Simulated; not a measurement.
# Li vacancy in Li2Se, part 2 of 4

A defect calculation: Li vacancy in Li2Se, supercell of 48 sites, in the charges 0, -1.

DFT PBE, scalar-relativistic, plane waves, PAW. Earlier steps stand in the parts before.

## Step 8: More of the same log: Li vacancy (site c), charge +0, atoms relaxed at the host's cell, started again with a moment of 3 muB

Output, continued, cut to the lines that bear on the results:

```text
[...]
--- Relaxed structure (2 steps of the walk, 2 accepted, 0 SCFs on fresh bases) ---
  F+E_penalty+E_count = -93908.46532677 eV   max|allowed force component| = 1.911e-2 eV/Å
  atoms:
    - { symbol: Li, position: [0.002535241399999999, 0.75, 0.0033967200000000197] }
    - { symbol: Li, position: [0.50339672, 0.5025352414, 0.75] }
    - { symbol: Li, position: [0.25, 0.5025352414, 0.003396719999999992] }
[...]
    34     Se     17.1140     0.0427
    35     Se     17.1140     0.0427
    36     Se     17.1140     0.0427
    37     Se     17.1140     0.0427
    38     Se     17.1140     0.0427
    39     Se     17.1140     0.0427
    40     Se     17.0720     0.1294
    41     Se     17.1140     0.0427
    42     Se     17.1140     0.0427
    43     Se     17.1140     0.0427
    44     Se     17.0720     0.1294
    45     Se     17.0720     0.1294
    46     Se     17.1140     0.0427
  spilling = 0.006310 (of n_electrons = 349.000000)
```

Run time: 2 min. Hardware: 4 threads of Arm Neoverse V2, shared host; peak memory 3.5 GiB.

Relaxation path:

| step | energy from step 1 (eV/cell) | largest force component (eV/Å) |
| --- | --- | --- |
| 1 | 0.0000 | 0.0191 |
| 2 | 0.0000 | 0.0191 |

Step 1 is the start. Step 2 solves the same geometry again.

Total moment 1.00 μB. The largest moments inside atomic spheres (μB): Se32 (0.07), Se46 (0.07), Se41 (0.07), Se45 (0.07).

For the maps the cell is shifted so that the defect's site lies at its middle.

Density in a lattice plane of the grid's cell (edges 10.40 and 10.40 Å, at 0.505 of the third edge), which holds Li and Se.

Ten even steps from '0' (0.01 e/Å³) to '9' (38.52 e/Å³):
```
000000000000000000000000
000000000000000000000000
000000000000000000000000
000000000000310000000000
000000100003710001100000
000000000000000000000000
000000000000000000000000
000000000000000000000000
000000000000000000110000
200000000000000001920000
000000000000000000100000
000000000000000000000000
000000000000000000000000
210000000000000000000000
910000100000000000100002
100000000000000000000000
000000000000000000000000
000000000000000000000000
000000210000000000000000
200003910000100000000000
```
Columns run along the first of these edges and rows up along the second, over one cell in 24 and 20 even steps from the bottom left corner. Atoms in the plane (fractional): Li at (0.25, 0.76), Li at (1.00, 0.00), Li at (0.75, 0.26), Li at (0.50, 0.01), Li at (0.26, 0.27), Li at (0.00, 0.50), Li at (0.73, 0.74), Se at (1.00, 0.25), Se at (0.76, 0.50), Se at (0.50, 0.76), Se at (0.25, 0.01).

ELF in the same plane.

Values, 12 rows by 12 columns:
```
0.02 0.54 0.79 0.80 0.60 0.08 0.37 0.63 0.22 0.03 0.08 0.04
0.02 0.18 0.42 0.04 0.05 0.77 0.75 0.78 0.45 0.02 0.07 0.07
0.01 0.03 0.01 0.99 0.22 0.79 0.19 0.83 0.07 0.99 0.03 0.03
0.04 0.08 0.05 0.01 0.54 0.80 0.78 0.58 0.02 0.14 0.55 0.23
0.03 0.03 0.08 0.03 0.16 0.34 0.19 0.04 0.71 0.81 0.78 0.56
0.98 0.01 0.03 0.01 0.02 0.01 0.01 0.34 0.79 0.13 0.79 0.15
0.17 0.56 0.21 0.02 0.04 0.04 0.02 0.45 0.80 0.81 0.71 0.06
0.79 0.79 0.49 0.10 0.02 0.04 0.01 0.16 0.45 0.08 0.04 0.72
0.09 0.80 0.11 0.99 0.02 0.03 0.01 0.04 0.03 0.99 0.16 0.79
0.82 0.65 0.08 0.29 0.58 0.21 0.03 0.09 0.05 0.03 0.52 0.79
0.07 0.05 0.75 0.78 0.79 0.45 0.06 0.03 0.07 0.02 0.18 0.44
0.99 0.22 0.79 0.12 0.81 0.04 0.99 0.02 0.03 0.00 0.04 0.02
```
Columns run along the first of these edges and rows up along the second, over one cell in 12 and 12 even steps from the bottom left corner. Atoms in the plane (fractional): Li at (0.25, 0.76), Li at (1.00, 0.00), Li at (0.75, 0.26), Li at (0.50, 0.01), Li at (0.26, 0.27), Li at (0.00, 0.50), Li at (0.73, 0.74), Se at (1.00, 0.25), Se at (0.76, 0.50), Se at (0.50, 0.76), Se at (0.25, 0.01).

Both are smooth fields of the valence electrons: close to the nuclei they are not physical.

Spin density (up less down) in a lattice plane of the grid's cell (edges 10.40 and 10.40 Å, at 0.505 of the third edge), which holds Li and Se.

Ten even steps from '0' (-0.02 e/Å³) to '9' (0.03 e/Å³):
```
444445665444444444444444
444445554445665444444444
444444444457986444444444
444444444568565544444444
444444444564166544444444
444444444568985444444444
444444444567654444444444
444444444445444455555554
444444444444444568668754
444444444444444697069654
444444444444444677687544
444444444444444555555444
544444444444444444444445
445544444444444444444456
256544444444444444444565
565444444444444444444554
444444444444444444444444
444445654444444444444444
444456544444444444444444
444454255444444444444444
```
Columns run along the first of these edges and rows up along the second, over one cell in 24 and 20 even steps from the bottom left corner. Atoms in the plane (fractional): Li at (0.25, 0.76), Li at (1.00, 0.00), Li at (0.75, 0.26), Li at (0.50, 0.01), Li at (0.26, 0.27), Li at (0.00, 0.50), Li at (0.73, 0.74), Se at (1.00, 0.25), Se at (0.76, 0.50), Se at (0.50, 0.76), Se at (0.25, 0.01).

Maxima of ELF outside the ion cores: 0.84 in the shell around Se, 1.0 Å from Se; 0.81 on the Se–Li line, 1.1 Å from Se.

Both starts end within 3 meV of each other, with 1.00 and 1.00 μB.

## Step 9: Charge state -1


Input file input.yaml:

```yaml
crystal:
  lattice:
    - [-6.0061205977, -6.0061205977, 6.0061205977]
    - [6.0061205977, -6.0061205977, -6.0061205977]
    - [6.0061205977, 6.0061205977, 6.0061205977]
  atoms:
    - { symbol: Li, position: [0.0025352414, 0.75, 0.00339672] }
    - { symbol: Li, position: [0.50339672, 0.5025352414, 0.75] }
    - { symbol: Li, position: [0.25, 0.5025352414, 0.00339672] }
    - { symbol: Li, position: [-0.00339672, 0.49660328, 0.2491385214] }
    - { symbol: Li, position: [0.75, 0.75, 0.25] }
    - { symbol: Li, position: [0.50339672, 0.75, 0.5025352414] }
    - { symbol: Li, position: [0.0025352414, 0.00339672, 0.75] }
    - { symbol: Li, position: [0.75, 0.25, 0.75] }
    - { symbol: Li, position: [0.4974647586, 0.2508614786, -0.0025352414] }
    - { symbol: Li, position: [0.25, 0.25, 0.25] }
    - { symbol: Li, position: [-0.00339672, 0.2491385214, 0.49660328] }
    - { symbol: Li, position: [0.7491385214, 0.49660328, 0.49660328] }
    - { symbol: Li, position: [0.7508614786, -0.0025352414, -0.0025352414] }
    - { symbol: Li, position: [0.4974647586, -0.0025352414, 0.2508614786] }
    - { symbol: Li, position: [0.25, 0.00339672, 0.5025352414] }
    - { symbol: Li, position: [0.25, 0.75, 0.2555351721] }
    - { symbol: Li, position: [0.0124714613, 0.75, 0.5124714613], spin: 0.2 }
    - { symbol: Li, position: [0.5, 0.5, 0.25] }
    - { symbol: Li, position: [0.25, 0.5124714613, 0.5124714613], spin: 0.2 }
    - { symbol: Li, position: [0.0124714613, 0.5124714613, 0.75], spin: 0.2 }
    - { symbol: Li, position: [0.7555351721, 0.75, 0.75] }
    - { symbol: Li, position: [0.4875285387, 0.75, -0.0124714613], spin: 0.2 }
    - { symbol: Li, position: [0.0, 0.0, 0.25] }
    - { symbol: Li, position: [0.7444648279, 0.2444648279, 0.2444648279] }
    - { symbol: Li, position: [0.5, 0.25, 0.5] }
    - { symbol: Li, position: [0.25, 0.2555351721, 0.75] }
    - { symbol: Li, position: [0.0, 0.25, 0.0] }
    - { symbol: Li, position: [0.75, 0.5, 0.0] }
    - { symbol: Li, position: [0.75, 0.0, 0.5] }
    - { symbol: Li, position: [0.4875285387, -0.0124714613, 0.75], spin: 0.2 }
    - { symbol: Li, position: [0.25, -0.0124714613, -0.0124714613], spin: 0.2 }
    - { symbol: Se, position: [-0.0100572974, 0.4899427026, 0.4899427026], spin: 0.2 }
    - { symbol: Se, position: [0.7529485491, 0.5001967479, 0.75] }
    - { symbol: Se, position: [0.25, 0.2529485491, 0.5001967479] }
    - { symbol: Se, position: [0.0001967479, 0.2529485491, 0.75] }
    - { symbol: Se, position: [0.7470514509, 0.2470514509, -0.0027518011] }
    - { symbol: Se, position: [0.4998032521, 0.5027518011, -0.0001967479] }
    - { symbol: Se, position: [0.25, 0.5001967479, 0.2529485491] }
    - { symbol: Se, position: [0.7529485491, 0.75, 0.5001967479] }
    - { symbol: Se, position: [0.4998032521, -0.0001967479, 0.5027518011] }
    - { symbol: Se, position: [0.25, 0.0100572974, 0.75], spin: 0.2 }
    - { symbol: Se, position: [0.0027518011, -0.0001967479, -0.0001967479] }
    - { symbol: Se, position: [0.7470514509, -0.0027518011, 0.2470514509] }
    - { symbol: Se, position: [0.4972481989, 0.2470514509, 0.2470514509] }
    - { symbol: Se, position: [0.5100572974, 0.75, 0.75], spin: 0.2 }
    - { symbol: Se, position: [0.25, 0.75, 0.0100572974], spin: 0.2 }
    - { symbol: Se, position: [0.0001967479, 0.75, 0.2529485491] }
  host:
    lattice:
      - [0.0, 3.0030602988, 3.0030602988]
      - [3.0030602988, 0.0, 3.0030602988]
      - [3.0030602988, 3.0030602988, 0.0]
    atoms:
      - { symbol: Li, position: [0.75, 0.75, 0.75] }
      - { symbol: Li, position: [0.25, 0.25, 0.25] }
      - { symbol: Se, position: [0.0, 0.0, 0.0] }
total_charge: -1
basis:
  ecutwfc: 420
  xc_grid: 2
kpoints:
  mp_grid: { grid: [2, 2, 2], shift: [0.5, 0.5, 0.5] }
hamiltonian:
  xc: pbe
scf:
  occupations: { method: gaussian, width: 0.01 }
output:
  forces: true
  stress: false
  eigenvalues: true
  populations: true
  charged_corrections:
    defect_position: [0.25, 0.75, 0.75]
    epsilon: [[8.208, 0.0, 0.0], [0.0, 8.208, 0.0], [0.0, 0.0, 8.208]]
magnetization:
  spin_polarized: true
relax:
  adjacent_minimum: "off"
  f_tol: 0.025
  max_steps: 45
```

The run is started by

```
$ dft run input.yaml --threads 4 --pin off --max-ram 6144MiB --backend cpu --events-out ev --progress --plain --runs-dir out
```

What it wrote, cut to the lines that bear on the results:

```text
Warning: RAYON_NUM_THREADS=4 ignored (pool sized by the plan → 4); use --threads N
[...]
Pseudopotentials: kind: paw
Pseudopotential: Li, paw, valence charge 3, recommended cutoff 420 eV (normal), Li.paw
Pseudopotential: Se, paw, valence charge 16, recommended cutoff 420 eV (normal), Se.paw
Functional definition: PBE
[...]
Crystal: 47 atoms, lattice volume = 866.647 Å³
Basis set: ecut = 420 eV, 16949 PW (Γ), exchange–correlation on 144×144×144 points (8 copies of the dense FFT grid, shifted against one another)
[...]
WARN: the starting moments were not kept: the SCF closed with an absolute magnetisation of 5.0e-4 μB, where they sum to 2 μB in size (10 sites). That is at most 0.1 of that sum. Measured as dr2_m measures the in/out step, that magnetisation stands 1.5e-9 eV from none, at or under the [...]
relax step   1: F+E_penalty+E_count = -93905.31121123 eV  Δ(F+E_penalty+E_count) = +0.000e0 eV  max|allowed force component| = 5.248e-2 eV/Å  Δτ_max = 0.0000 Å  (10 SCF iters, dr2 threshold 1.56e-5 eV, accepted)
[...]
Starting moments: Σ|m| = 2 μB on 10 of 47 sites; this step starts from the density that it was given
[...]
spin=Collinear: Resta preconditioning applied to the charge; magnetization (m = ρ↑ − ρ↓) channel mixes plain (no charge-response kernel on spin).
[...]
SCF iter   7: F=-93905.320739 eV  HF=-93905.320739 eV  |F-HF|=9.09e-9  |Δ(HF+E_count)|=   1.43e-7  Δρ=4.13e-7 (↑4.12e-7 ↓4.13e-7)  dr2=9.08e-9  dr2_m=8.71e-12  M=0.000 μB ∫|m|=0.000 μB  ethr=2.86e-11  ⟨swp⟩=9.0  Hψ=3507  notcnv=0
```

## Step 10: The log goes on: Li vacancy (site c), charge -1, atoms relaxed at the host's cell

The log, continued, cut to the lines that bear on the results:

```text
[...]
relax step   2: F+E_penalty+E_count = -93905.32073931 eV  Δ(F+E_penalty+E_count) = -9.528e-3 eV  max|allowed force component| = 2.384e-2 eV/Å  Δτ_max = 0.0313 Å  (7 SCF iters, accepted)
SCF converged after 7 iterations
Magnetization: 0.0000 μB (175.0000 up, 175.0000 down)
Absolute magnetization: 0.0000 μB (∫|ρ↑−ρ↓|, with the PAW one-centre terms)
Spin contamination: 0.0000 ħ² per cell (⟨S²⟩ above its minimum at these occupations)
[...]
  F (periodic)     = -93905.320739  (uncorrected; the corrections below are reported, never added to it)
[...]
  F Makov-Payne    = -93905.054991  (F + E_corr1; no measured alignment; for a localised charge, not one spread in a band: unchecked)
  no potential alignment in this run, which stands beside a crystal: run the host's input off dft write-host-input, and read the two finished runs by dft place-levels (neither reads a slab, a wire or a sheet, whose cell leaves a vacuum)
--- Band table (eV) ---
[...]
```

## Step 11: More of the same log: Li vacancy (site c), charge -1, atoms relaxed at the host's cell

The log, continued, cut to the lines that bear on the results:

```text
[...]
--- Relaxed structure (2 steps of the walk, 2 accepted, 0 SCFs on fresh bases) ---
  F+E_penalty+E_count = -93905.32073931 eV   max|allowed force component| = 2.384e-2 eV/Å
  atoms:
    - { symbol: Li, position: [0.004259456581381438, 0.7499999999999999, 0.004660697105441425] }
    - { symbol: Li, position: [0.5046606971054415, 0.5042594565813815, 0.7499999999999999] }
[...]
    34     Se     17.1488    -0.0000
    35     Se     17.1488    -0.0000
    36     Se     17.1488    -0.0000
    37     Se     17.1488    -0.0000
    38     Se     17.1488    -0.0000
    39     Se     17.1488    -0.0000
    40     Se     17.1632     0.0000
    41     Se     17.1488    -0.0000
    42     Se     17.1488    -0.0000
    43     Se     17.1488    -0.0000
    44     Se     17.1632     0.0000
    45     Se     17.1632     0.0000
    46     Se     17.1488    -0.0000
  spilling = 0.006553 (of n_electrons = 350.000000)
```

Run time: 1.7 min. Hardware: 4 threads of Arm Neoverse V2, shared host; peak memory 3.5 GiB.

Step by step:

| step | energy from step 1 (eV/cell) | largest force component (eV/Å) |
| --- | --- | --- |
| 1 | 0.0000 | 0.0525 |
| 2 | -0.0095 | 0.0238 |

Step 1 is the start.

The largest move, 0.03 Å, is shared by several atoms, Li22 among them.

(Part 2 of 4 ends here.)
